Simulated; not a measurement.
# Ta2CN: what a guessed cell relaxes into, part 3 of 3

The task: take a trial cell of Ta2CN to zero force and stress.

DFT PBE, scalar-relativistic, plane waves, PAW. The steps go on from the part before.

### 6 Final relaxation

The end of the coarse run is made exact in the group found at a tolerance of 0.06 Å and reduced to its primitive cell.

input.yaml reads:

```yaml
crystal:
  lattice:
    - [4.1735331569, 0.0, 0.0]
    - [0.0, 4.1735331569, 0.0]
    - [0.0, 0.0, 2.8463778808]
  atoms:
    - { symbol: Ta, position: [0.5, 0.0, 0.0] }
    - { symbol: Ta, position: [0.0, 0.5, 0.0] }
    - { symbol: C, position: [0.0, 0.0, 0.0] }
    - { symbol: "N", position: [0.5, 0.5, 0.5] }
basis:
  ecutwfc: 420
kpoints:
  mp_grid: { grid: [12, 12, 16] }
hamiltonian:
  xc: pbe
scf:
  occupations: { method: gaussian, width: 0.1 }
output:
  forces: true
  stress: true
  eigenvalues: true
  write_density: true
  write_potential: true
  elf: true
  volumetric_format: npy
relax:
  adjacent_minimum: "off"
  f_tol: 0.01
  max_steps: 80
  cell: { stress_tol: 0.05 }
```

Command:

```console
> dft run input.yaml --threads 1 --pin off --max-ram 2560MiB --backend cpu --events-out ev --progress --plain --runs-dir out
```

What it wrote:

```text
Warning: RAYON_NUM_THREADS=1 ignored (pool sized by the plan → 1); use --threads N
Engine: dft, x86_64-unknown-linux-gnu
Pseudopotentials: kind: paw
Pseudopotential: Ta, paw, valence charge 13, recommended cutoff 420 eV (normal), Ta.paw
Pseudopotential: C, paw, valence charge 4, recommended cutoff 420 eV (normal), C.paw
Pseudopotential: N, paw, valence charge 5, recommended cutoff 420 eV (normal), N.paw
Functional definition: PBE
  parameter kappa = 0.804
  parameter beta = 0.06672455060314922
  exchange = pbe_x(kappa = kappa, mu = beta*pi^2/3)
  correlation = pbe_c(beta = beta)
Crystal: 4 atoms, lattice volume = 49.579 Å³
Basis set: ecut = 420 eV, 977 PW (Γ), exchange–correlation on 60×60×40 points (8 copies of the dense FFT grid, shifted against one another)
Bands: 22, of which v1, the nominal top of the filled ones, is band 18 counted from 1 (17 counted from 0)
Symmetry: 16 space group operations
Space group: P4/mmm (ITA 123), of the structure as read, at distance tolerance 3.7e-5 Å
k-points: 252 of 2304
Non-local potential: Ta, projectors of the file, l = 0: 3, l = 1: 2, l = 2: 2, l = 3: 1
Non-local potential: C, projectors of the file, l = 0: 2, l = 1: 2, l = 2: 1
Non-local potential: N, projectors of the file, l = 0: 2, l = 1: 2, l = 2: 1
PAW form: soft (Blöchl's): semilocal exchange-correlation on the pseudo side does not see the compensation charge
PAW one-centre angular grid: Ta, 590 points (default); XC on 64 Gauss nodes
PAW one-centre angular grid: C, 110 points (default); XC on 64 Gauss nodes
PAW one-centre angular grid: N, 110 points (default); XC on 64 Gauss nodes
Initial density: superposition of atomic densities (neutral atoms: chi_scale 0, normalization atom), corrected by the library's trained network
Initial wavefunctions: pseudopotential atomic-orbital guess
Functional: x = pbe(κ = 0.804, μ = 0.2195149727645171), c = pbe(β = 0.06672455060314922)
SCF iter   1: F=—  HF=-20497.684301 eV  |F-HF|=—  |Δ(HF+E_count)|=         —  Δρ=1.28e-2  dr2=1.21e-1  ethr=1.77e-3  ⟨swp⟩=5.1  Hψ=24583  notcnv=0
preconditioner: auto → Kerker (q_TF=auto, 2.574 Å⁻¹)  [metal: Δε(μ)=0.003 eV  Ē_g=7.464 eV  σ=0.100 eV  W_gap=0.02  n_scr=10 (ndim 8)  ℏωp=23.0 eV  f_vac=0.000  D(μ)=3.42/eV (n_scr^D=38)]
SCF iter   2: F=—  HF=-20497.663560 eV  |F-HF|=—  |Δ(HF+E_count)|=   2.07e-2  Δρ=3.82e-3  dr2=4.59e-3  ethr=3.47e-4  ⟨swp⟩=1.5  Hψ=8013  notcnv=0
SCF iter   3: F=—  HF=-20497.663448 eV  |F-HF|=—  |Δ(HF+E_count)|=   1.12e-4  Δρ=1.97e-3  dr2=1.13e-3  ethr=1.31e-5  ⟨swp⟩=1.8  Hψ=6271  notcnv=0
SCF iter   4: F=—  HF=-20497.663550 eV  |F-HF|=—  |Δ(HF+E_count)|=   1.02e-4  Δρ=2.99e-4  dr2=3.37e-5  ethr=3.23e-6  ⟨swp⟩=2.4  Hψ=7561  notcnv=0
SCF iter   5: F=—  HF=-20497.663697 eV  |F-HF|=—  |Δ(HF+E_count)|=   1.48e-4  Δρ=6.21e-5  dr2=2.42e-6  ethr=9.63e-8  ⟨swp⟩=2.0  Hψ=7621  notcnv=0
SCF iter   6: F=—  HF=-20497.663697 eV  |F-HF|=—  |Δ(HF+E_count)|=   4.08e-8  Δρ=1.34e-5  dr2=1.13e-7  ethr=6.91e-9  ⟨swp⟩=2.1  Hψ=7724  notcnv=0
SCF iter   7: F=-20497.663697 eV  HF=-20497.663697 eV  |F-HF|=1.55e-9  |Δ(HF+E_count)|=   3.71e-9  Δρ=2.67e-6  dr2=4.56e-9  ethr=2.86e-10  ⟨swp⟩=8.3  Hψ=32666  notcnv=0
SCF 1 converged in 7 iterations: F = -20497.663697 eV  dr2 = 4.56e-9
relax step   1: F+E_penalty+E_count = -20497.66369733 eV  Δ(F+E_penalty+E_count) = +0.000e0 eV  max|allowed force component| = 1.381e-29 eV/Å  Δτ_max = 0.0000 Å  P = +0.273 GPa  Ω = 49.579 Å³  (7 SCF iters, dr2 threshold 1.00e-7 eV, accepted)
Crystal: 4 atoms, lattice volume = 49.658 Å³
Initial density: handed on by an earlier stage of this run
Initial wavefunctions: those handed on with the density
iter 1 solved again at ethr=4.49e-7 eV; its pass at ethr=3.10e-3 eV (dr2=1.57e-4 eV) is discarded
SCF iter   1: F=—  HF=-20497.663453 eV  |F-HF|=—  |Δ(HF+E_count)|=         —  Δρ=4.22e-4  dr2=1.58e-4  ethr=4.49e-7  ⟨swp⟩=2.2  Hψ=31971  notcnv=0
preconditioner: auto → Kerker (q_TF=auto, 2.574 Å⁻¹)  [metal: Δε(μ)=0.004 eV  Ē_g=7.391 eV  σ=0.100 eV  W_gap=0.02  n_scr=10 (ndim 8)  ℏωp=23.0 eV  f_vac=0.000  D(μ)=3.92/eV (n_scr^D=46)]
SCF iter   2: F=—  HF=-20497.663580 eV  |F-HF|=—  |Δ(HF+E_count)|=   1.27e-4  Δρ=1.75e-4  dr2=3.15e-5  ethr=4.49e-7  ⟨swp⟩=1.8  Hψ=5963  notcnv=0
SCF iter   3: F=—  HF=-20497.663573 eV  |F-HF|=—  |Δ(HF+E_count)|=   7.02e-6  Δρ=3.44e-5  dr2=1.24e-6  ethr=9.00e-8  ⟨swp⟩=2.0  Hψ=6318  notcnv=0
iter 4 did not close the SCF: its close was put off for the readings that it lacked (scf_convergence_deferred on its scf_iter line)
SCF iter   4: F=-20497.663573 eV  HF=-20497.663573 eV  |F-HF|=6.61e-8  |Δ(HF+E_count)|=   3.17e-7  Δρ=1.29e-5  dr2=9.21e-8  ethr=3.56e-9  ⟨swp⟩=2.1  Hψ=6979  notcnv=0
iter 5 did not close the SCF: its close was put off for the readings that it lacked (scf_convergence_deferred on its scf_iter line)
SCF iter   5: F=-20497.663573 eV  HF=-20497.663573 eV  |F-HF|=7.60e-10  |Δ(HF+E_count)|=   1.67e-8  Δρ=2.11e-6  dr2=1.99e-9  ethr=2.63e-10  ⟨swp⟩=2.0  Hψ=7610  notcnv=0
SCF iter   6: F=-20497.663573 eV  HF=-20497.663573 eV  |F-HF|=1.24e-10  |Δ(HF+E_count)|=  2.76e-10  Δρ=5.84e-7  dr2=1.99e-10  ethr=5.68e-12  ⟨swp⟩=5.1  Hψ=29282  notcnv=0
SCF 2 converged in 6 iterations: F = -20497.663573 eV  dr2 = 1.99e-10
relax step   2: F+E_penalty+E_count = -20497.66357279 eV  Δ(F+E_penalty+E_count) = +1.245e-4 eV  max|allowed force component| = 1.262e-29 eV/Å  Δτ_max = 0.0000 Å  P = -0.144 GPa  Ω = 49.658 Å³  energy of the carried Pulay correction = -1.636e-4 eV  (6 SCF iters, dr2 threshold 3.41e-7 eV, accepted)
Crystal: 4 atoms, lattice volume = 49.626 Å³
iter 1 solved again at ethr=3.47e-8 eV; its pass at ethr=3.10e-3 eV (dr2=1.22e-5 eV) is discarded
SCF iter   1: F=—  HF=-20497.663504 eV  |F-HF|=—  |Δ(HF+E_count)|=         —  Δρ=1.17e-4  dr2=1.19e-5  ethr=3.47e-8  ⟨swp⟩=2.6  Hψ=31589  notcnv=0
preconditioner: auto → Kerker (q_TF=auto, 2.574 Å⁻¹)  [metal: Δε(μ)=0.007 eV  Ē_g=7.396 eV  σ=0.100 eV  W_gap=0.04  n_scr=10 (ndim 8)  ℏωp=23.0 eV  f_vac=0.000  D(μ)=3.90/eV (n_scr^D=46)]
SCF iter   2: F=—  HF=-20497.663652 eV  |F-HF|=—  |Δ(HF+E_count)|=   1.47e-4  Δρ=5.32e-5  dr2=2.75e-6  ethr=3.39e-8  ⟨swp⟩=1.7  Hψ=5856  notcnv=0
SCF iter   3: F=—  HF=-20497.663651 eV  |F-HF|=—  |Δ(HF+E_count)|=   5.94e-7  Δρ=9.92e-6  dr2=8.49e-8  ethr=7.85e-9  ⟨swp⟩=2.0  Hψ=6709  notcnv=0
iter 4 did not close the SCF: its close was put off for the readings that it lacked (scf_convergence_deferred on its scf_iter line)
SCF iter   4: F=-20497.663651 eV  HF=-20497.663651 eV  |F-HF|=9.60e-10  |Δ(HF+E_count)|=   2.42e-8  Δρ=2.19e-6  dr2=2.13e-9  ethr=2.42e-10  ⟨swp⟩=2.0  Hψ=7587  notcnv=0
iter 5 did not close the SCF: its close was put off for the readings that it lacked (scf_convergence_deferred on its scf_iter line)
SCF iter   5: F=-20497.663651 eV  HF=-20497.663651 eV  |F-HF|=2.18e-11  |Δ(HF+E_count)|=  2.62e-10  Δρ=3.99e-7  dr2=8.91e-11  ethr=6.08e-12  ⟨swp⟩=2.0  Hψ=7629  notcnv=0
SCF iter   6: F=-20497.663651 eV  HF=-20497.663651 eV  |F-HF|=1.09e-11  |Δ(HF+E_count)|=  7.28e-12  Δρ=1.11e-7  dr2=5.84e-12  ethr=1.00e-12  ⟨swp⟩=5.0  Hψ=25236  notcnv=0
SCF 3 converged in 6 iterations: F = -20497.663651 eV  dr2 = 5.84e-12
relax step   3: F+E_penalty+E_count = -20497.66365092 eV  Δ(F+E_penalty+E_count) = -7.813e-5 eV  max|allowed force component| = 1.106e-29 eV/Å  Δτ_max = 0.0000 Å  P = +0.008 GPa  Ω = 49.626 Å³  energy of the carried Pulay correction = -9.820e-5 eV  (6 SCF iters, accepted)
Initial wavefunctions: pseudopotential atomic-orbital guess (no wavefunctions were taken with the density)
iter 1 solved again at ethr=2.61e-8 eV; its pass at ethr=3.10e-3 eV (dr2=9.15e-6 eV) is discarded
SCF iter   1: F=—  HF=-20497.663606 eV  |F-HF|=—  |Δ(HF+E_count)|=         —  Δρ=5.84e-6  dr2=4.28e-9  ethr=2.61e-8  ⟨swp⟩=3.5  Hψ=40731  notcnv=0
preconditioner: auto → Kerker (q_TF=auto, 2.574 Å⁻¹)  [metal: Δε(μ)=0.006 eV  Ē_g=7.396 eV  σ=0.100 eV  W_gap=0.03  n_scr=10 (ndim 8)  ℏωp=23.0 eV  f_vac=0.000  D(μ)=3.90/eV (n_scr^D=46)]
SCF iter   2: F=—  HF=-20497.663755 eV  |F-HF|=—  |Δ(HF+E_count)|=   1.49e-4  Δρ=3.47e-6  dr2=2.14e-9  ethr=1.22e-11  ⟨swp⟩=3.0  Hψ=12228  notcnv=0
SCF iter   3: F=—  HF=-20497.663755 eV  |F-HF|=—  |Δ(HF+E_count)|=  8.15e-10  Δρ=2.01e-6  dr2=5.48e-10  ethr=6.11e-12  ⟨swp⟩=1.5  Hψ=5748  notcnv=0
iter 4 did not close the SCF: its close was put off for the readings that it lacked (scf_convergence_deferred on its scf_iter line)
SCF iter   4: F=-20497.663755 eV  HF=-20497.663755 eV  |F-HF|=1.46e-11  |Δ(HF+E_count)|=  5.42e-10  Δρ=2.21e-7  dr2=5.82e-12  ethr=1.57e-12  ⟨swp⟩=2.0  Hψ=7601  notcnv=0
iter 5 did not close the SCF: its close was put off for the readings that it lacked (scf_convergence_deferred on its scf_iter line)
SCF iter   5: F=-20497.663755 eV  HF=-20497.663755 eV  |F-HF|=0.00e0  |Δ(HF+E_count)|=  7.28e-12  Δρ=3.06e-8  dr2=3.39e-13  ethr=1.00e-12  ⟨swp⟩=1.0  Hψ=5544  notcnv=0
iter 6 did not close the SCF: its close was put off for the readings that it lacked (scf_convergence_deferred on its scf_iter line)
SCF iter   6: F=-20497.663755 eV  HF=-20497.663755 eV  |F-HF|=3.64e-12  |Δ(HF+E_count)|=  7.28e-12  Δρ=8.06e-9  dr2=3.14e-14  ethr=1.00e-12  ⟨swp⟩=1.0  Hψ=5544  notcnv=0
iter 7 did not close the SCF: its close was put off for the readings that it lacked (scf_convergence_deferred on its scf_iter line)
SCF iter   7: F=-20497.663755 eV  HF=-20497.663755 eV  |F-HF|=3.64e-12  |Δ(HF+E_count)|=    0.00e0  Δρ=3.49e-9  dr2=2.22e-15  ethr=1.00e-12  ⟨swp⟩=1.0  Hψ=5544  notcnv=0
SCF iter   8: F=-20497.663755 eV  HF=-20497.663755 eV  |F-HF|=3.64e-12  |Δ(HF+E_count)|=    0.00e0  Δρ=1.15e-9  dr2=2.38e-16  ethr=1.00e-12  ⟨swp⟩=2.7  Hψ=14736  notcnv=0
SCF 4 converged in 8 iterations: F = -20497.663755 eV  dr2 = 2.38e-16
relax step   4: F+E_penalty+E_count = -20497.66375542 eV  Δ(F+E_penalty+E_count) = -1.045e-4 eV  max|allowed force component| = 1.400e-29 eV/Å  Δτ_max = 0.0000 Å  P = +0.011 GPa  Ω = 49.626 Å³  stress off target by 4.25e-2 GPa  SCF on the basis re-selected at this cell (its energy is not comparable with the rows above)  (8 SCF iters)
basis re-selected at this cell: Δ(F+E_penalty+E_count) = -1.045e-4 eV, ΔP = +0.003 GPa vs the last step (what re-selecting the basis moved, of the pressure what is left beyond the Pulay correction that the steps carried, after the strain that the cell walked since its last selection, with what the two solves' SCF thresholds leave and, on support functions, any second-order correction that the steps lacked; it is no measure of the basis error at this ecutwfc). This SCF's stress stands 4.25e-2 GPa from its target on what of the cell is left free (relax.cell.stress_tol is 5.00e-2 GPa) and its largest allowed force component is 1.40e-29 eV/Å (relax.f_tol is 1.00e-2 eV/Å): within both
SCF converged after 8 iterations
Free energy (F): -20497.663755 eV
Harris-Foulkes:  -20497.663755 eV  (|F-HF|=3.64e-12)
Internal energy: -20497.644246 eV  (E = F + TS)
E sigma→0 (E₀):  -20497.654001 eV
Entropy (-TS):   -0.019509 eV (-4.877 meV/atom)
Fermi energy:    17.030934 eV
--- Per-component energies (eV) ---
  E_band       = -200.796644
  E_kinetic    = 948.200773
  E_local      = -1372.894302  (includes V_loc(G=0)·N_el)
  E_nonlocal   = 102.185492
  E_hartree    = 457.721328
  E_xc         = -544.334749
  E_vxc        = -543.049854  (∫ρ·V_xc dr)
  E_paw        = -17018.828779  (= ΣΔE_a)
  E_vpaw       = -250.681791  (= ΣTr[D̂ρ^β])
  E_aug_tail   = 0.000383  (compensation charges beyond the density's cutoff)
  E_ewald      = -3069.694393
  E_smearing   = -0.019509  (= −TS)
  E_closure    = 0.000000  (closes the sum)
  Σ components = -20497.663755   (vs F -20497.663755, Δ=0.00e0)
--- Forces (eV/Å), atoms counted from 1 ---
  atom   1  Ta     0.00000000     0.00000000     0.00000000
  atom   2  Ta     0.00000000    -0.00000000     0.00000000
  atom   3  C     -0.00000000     0.00000000     0.00000000
  atom   4  N      0.00000000     0.00000000     0.00000000
  max |Σ_I F_I| component: 1.66e-29 eV/Å
--- Stress (GPa, compression-positive) ---
       -0.005321       0.000000       0.000000
        0.000000      -0.005321       0.000000
        0.000000       0.000000       0.042511
  P = ⅓ Tr σ = 0.0106 GPa (0.106 kbar)
--- Band table (eV; the first three rows and the last of 252) ---
  k-point 0: bands = ["-51.3245", "-51.2529", "-18.2071", "-18.2071", "-17.6109", "-17.6109", "-17.4501", "-17.3427", "1.1816", "4.5511", "12.9155", "12.9155", "13.4891", "13.6823", "14.4188", "15.4997", "16.4089", "16.4089", "17.8019", "18.7735", "18.7735", "18.8106"]
  k-point 1: bands = ["-51.3224", "-51.2509", "-18.2030", "-18.2030", "-17.6079", "-17.6079", "-17.4848", "-17.3744", "1.2362", "4.5870", "12.8351", "12.8351", "13.5315", "13.7148", "14.6165", "15.1426", "16.4010", "16.4010", "18.0645", "18.7752", "18.7752", "18.8121"]
  k-point 2: bands = ["-51.3166", "-51.2452", "-18.1912", "-18.1912", "-17.5992", "-17.5992", "-17.5824", "-17.4638", "1.3950", "4.6912", "12.6108", "12.6108", "13.3629", "13.8091", "14.7479", "15.2011", "16.3866", "16.3866", "18.0365", "18.7162", "18.7162", "19.3052"]
  k-point 251: bands = ["-51.2354", "-51.2354", "-18.2348", "-18.2116", "-18.2116", "-18.1342", "-17.5826", "-17.3524", "2.3748", "9.0495", "10.6004", "11.2701", "11.2701", "12.0318", "13.4292", "13.4292", "16.5617", "16.5617", "17.6816", "18.0124", "18.4944", "21.6659"]
--- Relaxed structure (3 steps of the walk, 3 accepted, 1 SCFs on fresh bases) ---
  F+E_penalty+E_count = -20497.66375542 eV   max|allowed force component| = 1.400e-29 eV/Å   (the final SCF, on the basis selected at the relaxed cell)
  cell:  # Å, volume = 49.6264 Å³
    - [4.175452326084084, 0.0, 0.0]
    - [0.0, 4.175452326084084, 0.0]
    - [0.0, 0.0, 2.8464628270775862]
  atoms:
    - { symbol: Ta, position: [0.5, -1.8131507763171203e-38, 0.0] }
    - { symbol: Ta, position: [8.09756657384345e-37, 0.5, 0.0] }
    - { symbol: C, position: [-5.4218489233560484e-37, 2.622907433701465e-38, 0.0] }
    - { symbol: N, position: [0.5, 0.5, 0.5] }
```

Run time: 1.8 min. Hardware: 1 thread of AMD EPYC (Zen 3), shared host; peak memory 0.54 GiB.

Step by step:

```csv
step,energy from step 1 (eV/cell),largest force component (eV/Å),pressure (GPa),volume (Å³)
1,0.0000,0.0000,0.27,49.58
2,0.0001,0.0000,-0.14,49.66
3,0.0000,0.0000,0.01,49.63
4,-0.0001,0.0000,0.01,49.63
```

Step 1 is the start. Step 4 repeats the geometry before it on a plane-wave basis chosen anew for that cell, so its energy need not be comparable with the rows above.

|  | before | after | change |
| --- | --- | --- | --- |
| a (Å) | 4.174 | 4.175 | 0.0 % |
| b (Å) | 4.174 | 4.175 | 0.0 % |
| c (Å) | 2.846 | 2.846 | 0.0 % |
| volume (Å³/atom) | 12.39 | 12.41 | +0.1 % |
| shortest distance (Å) | 2.087 | 2.088 | 0.0 % |
| space group (0.01 Å) | P4/mmm | P4/mmm | same |

The run keeps the 16 symmetry operations of the start, so it could not have lowered the symmetry.

Density in a lattice plane of the grid's cell (edges 4.18 and 4.18 Å, at 0.000 of the third edge), which holds Ta and C.

Ten even steps from ' ' (0.16 e/Å³) to '@' (4.46 e/Å³):
```
------::::....::++%%@@@@@@@@@@%%++::....::::----
------::........--**%%@@@@@@%%**--........::----
::::::....      ..--++**##**++--..      ....::::
........          ..::::::::::..          ......
......                                      ....
----::..                                  ..::--
##**++--..                              ..--++**
@@@@%%**--..                          ..--**%%@@
%%@@@@%%++::                          ::++%%@@@@
##%%@@%%++::                          ::++%%@@%%
%%@@@@%%++::                          ::++%%@@@@
@@@@%%**--..                          ..--**%%@@
##**++--..                              ..--++**
----::..                                  ..::--
......                                      ....
........          ..::::::::::..          ......
::::::....      ..--++**##**++--..      ....::::
------::........--**%%@@@@@@%%**--........::----
------::::....::++%%@@@@@@@@@@%%++::....::::----
--------::....::++@@@@%%##%%@@@@++::....::------
```
Columns run along the first of these edges and rows up along the second, over one cell in 24 and 20 even steps from the bottom left corner. Atoms in the plane (fractional): Ta at (0.50, 1.00), Ta at (0.00, 0.50), C at (1.00, 0.00).

ELF in the same plane.

Values, 12 rows by 12 columns:
```
0.48 0.73 0.76 0.32 0.57 0.68 0.49 0.68 0.57 0.32 0.76 0.73
0.74 0.76 0.70 0.36 0.32 0.63 0.71 0.63 0.32 0.36 0.70 0.76
0.31 0.32 0.36 0.35 0.20 0.19 0.23 0.19 0.20 0.35 0.36 0.32
0.63 0.57 0.32 0.20 0.21 0.14 0.12 0.14 0.21 0.20 0.32 0.57
0.43 0.68 0.63 0.19 0.14 0.13 0.11 0.13 0.14 0.19 0.63 0.68
0.02 0.49 0.71 0.23 0.12 0.11 0.10 0.11 0.12 0.23 0.71 0.49
0.43 0.68 0.63 0.19 0.14 0.13 0.11 0.13 0.14 0.19 0.63 0.68
0.63 0.57 0.32 0.20 0.21 0.14 0.12 0.14 0.21 0.20 0.32 0.57
0.31 0.32 0.36 0.35 0.20 0.19 0.23 0.19 0.20 0.35 0.36 0.32
0.74 0.76 0.70 0.36 0.32 0.63 0.71 0.63 0.32 0.36 0.70 0.76
0.48 0.73 0.76 0.32 0.57 0.68 0.49 0.68 0.57 0.32 0.76 0.73
0.01 0.48 0.74 0.31 0.63 0.43 0.02 0.43 0.63 0.31 0.74 0.48
```
Columns run along the first of these edges and rows up along the second, over one cell in 12 and 12 even steps from the bottom left corner. Atoms in the plane (fractional): Ta at (0.50, 1.00), Ta at (0.00, 0.50), C at (1.00, 0.00).

Both are smooth fields of the valence electrons: close to the nuclei they are not physical.

The highest ELF values outside the cores: 0.83 beside C, off the lines to its neighbours, 0.7 Å from C; 0.83 in the shell around N, 0.7 Å from N; 0.52 on the Ta–Ta line, 1.3 Å from Ta.

### 7 What came out

The summary covers parts 1 to 3. Changes of volume or cell count from the first structure of part 1.

| quantity | value |
| --- | --- |
| symmetry at the end (tolerance 0.05 Å) | space group P4/mmm (No. 123) |
| conventional cell | a = 4.175 Å, b = 4.175 Å, c = 2.846 Å, α = 90.00°, β = 90.00°, γ = 90.00° |
| volume | 12.41 Å³/atom |
| energy over the elements (uncorrected; H, N, O, F and Cl as molecules) | +0.45 eV/atom |
| gap on the mesh | none (metal) |

The space group P4/mmm (No. 123) is kept, and the volume per atom shrinks by 0.7 % from the first guess. With a positive formation energy it can't be a ground state. No finished test with a distortion of lower symmetry is shown, so the end may be a saddle point. Spin-orbit coupling is left out for Ta. A spin-polarised run here lost its starting moments, which speaks against magnetism, though one start doesn't rule it out. Other magnetic orders were not searched.
